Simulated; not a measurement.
A first try at a formation energy from the elements of Sc3PbC and its elements, using the DFT code, driven from Python.

Script `formation_sc3pbc.py`:
```python
"""Heat of formation of Sc3PbC at zero temperature, after relaxing cells and atoms."""

from collections import Counter
import warnings

import dft
import numpy as np

PHASES = {
    "Sc3PbC": (
        [(4.55407, 0.0, 0.0), (0.0, 4.55407, 0.0), (0.0, 0.0, 4.55407)],
        [
            ("Sc", (0.0, 0.5, 0.5)),
            ("Sc", (0.5, 0.5, 0.0)),
            ("Sc", (0.5, 0.0, 0.5)),
            ("Pb", (0.0, 0.0, 0.0)),
            ("C", (0.5, 0.5, 0.5)),
        ],
    ),
    "Sc": (
        [(3.309, 0.0, 0.0), (-1.6545, 2.86568, 0.0), (0.0, 0.0, 5.2733)],
        [
            ("Sc", (1 / 3, 2 / 3, 0.25)),
            ("Sc", (2 / 3, 1 / 3, 0.75)),
        ],
    ),
    "Pb": (
        [(0.0, 2.47502, 2.47502), (2.47502, 0.0, 2.47502), (2.47502, 2.47502, 0.0)],
        [
            ("Pb", (0.0, 0.0, 0.0)),
        ],
    ),
    "C": (
        [(1.22803, 0.709, 3.34701), (-1.22803, 0.709, 3.34701), (0.0, -1.41801, 3.34701)],
        [
            ("C", (0.836, 0.836, 0.836)),
            ("C", (0.164, 0.164, 0.164)),
        ],
    ),
}


def build(vectors, sites):
    crystal = dft.Crystal(lattice=dft.Lattice.of(vectors))
    for symbol, position in sites:
        crystal = crystal.atom(symbol, position)
    return crystal


def solve(name, crystal):
    calc = crystal.calculation()
    calc = calc.basis(38 * dft.Ry)
    calc = calc.functional(dft.Functional.PBESOL)
    calc = calc.kpoints(spacing=0.27)
    calc = calc.occupations("gaussian", width=2.0)
    calc = calc.scf(max_iterations=95)
    calc = calc.stress()
    calc = calc.relax(force_tolerance=0.03, max_steps=30, cell=True)
    return calc.run()


def counts(outcome):
    return Counter(site.symbol for site in outcome.lattice.sites)

def formation_energy(outcome, mu):
    n = counts(outcome)
    return (outcome.report["energy_sigma0_ev"] - sum(k * mu[element] for element, k in n.items())) / sum(n.values())


def volume_per_atom(outcome):
    return abs(np.linalg.det(outcome.lattice.cell_ang)) / len(outcome.lattice.sites)

warnings.simplefilter("ignore")

phases = {name: build(*cell) for name, cell in PHASES.items()}

done = {name: solve(name, crystal) for name, crystal in phases.items()}

# energy of one atom in its reference phase
references = {"Sc": "Sc", "Pb": "Pb", "C": "C"}
mu = {element: done[name].report["energy_sigma0_ev"] / len(done[name].lattice.sites) for element, name in references.items()}

target = done["Sc3PbC"]
heat = formation_energy(target, mu)
rows = [(name, len(o.lattice.sites), volume_per_atom(o), formation_energy(o, mu)) for name, o in done.items()]
print("| phase | atoms | V (A^3/atom) | E_form (eV/atom) |")
print("| --- | --- | --- | --- |")
for row in rows:
    print(f"| {row[0]} | {row[1]:d} | {row[2]:.3f} | {row[3]:.4f} |")
```

Running `python formation_sc3pbc.py` prints:
```text
| phase | atoms | V (A^3/atom) | E_form (eV/atom) |
| --- | --- | --- | --- |
| Sc3PbC | 5 | 19.504 | -0.5848 |
| Sc | 2 | 26.861 | 0.0000 |
| Pb | 1 | 31.889 | 0.0000 |
| C | 2 | 9.420 | 0.0000 |
```

No error stopped it. What is wrong with the input all the same?

The fault: the smearing width is far too large. The correction:

```diff
--- before
+++ after
@@ -53,5 +53,5 @@
     calc = calc.functional(dft.Functional.PBESOL)
+    calc = calc.scf(max_iterations=95)
     calc = calc.kpoints(spacing=0.27)
-    calc = calc.occupations("gaussian", width=2.0)
-    calc = calc.scf(max_iterations=95)
+    calc = calc.occupations("fermi_dirac", width=0.05)
     calc = calc.stress()
```

After the fix:

Output of `python formation_sc3pbc.py`:
```text
| phase | atoms | V (A^3/atom) | E_form (eV/atom) |
| --- | --- | --- | --- |
| Sc3PbC | 5 | 18.306 | -0.7486 |
| Sc | 2 | 23.670 | 0.0000 |
| Pb | 1 | 29.936 | 0.0000 |
| C | 2 | 9.329 | 0.0000 |
```

Reading the output:
- For the metals among these phases the mesh is modest: differences between phases can be off by up to 40 meV an atom.
- Spin-orbit coupling, which matters for elements this heavy, is left out.
- The cells come from databases of deposited and of computed structures, and not all need be stable phases.
- The compound is the structure given, not necessarily its lowest; energies are at zero temperature, with no correction for gases. A semilocal functional's error on such energies is often 0.05 to 0.1 eV an atom, and 0.1 to 0.3 eV against gases such as O2 or F2.
- Hardware and time: 43 s on 1 thread of Arm Neoverse V2 (shared host), peak memory 0.49 GiB.
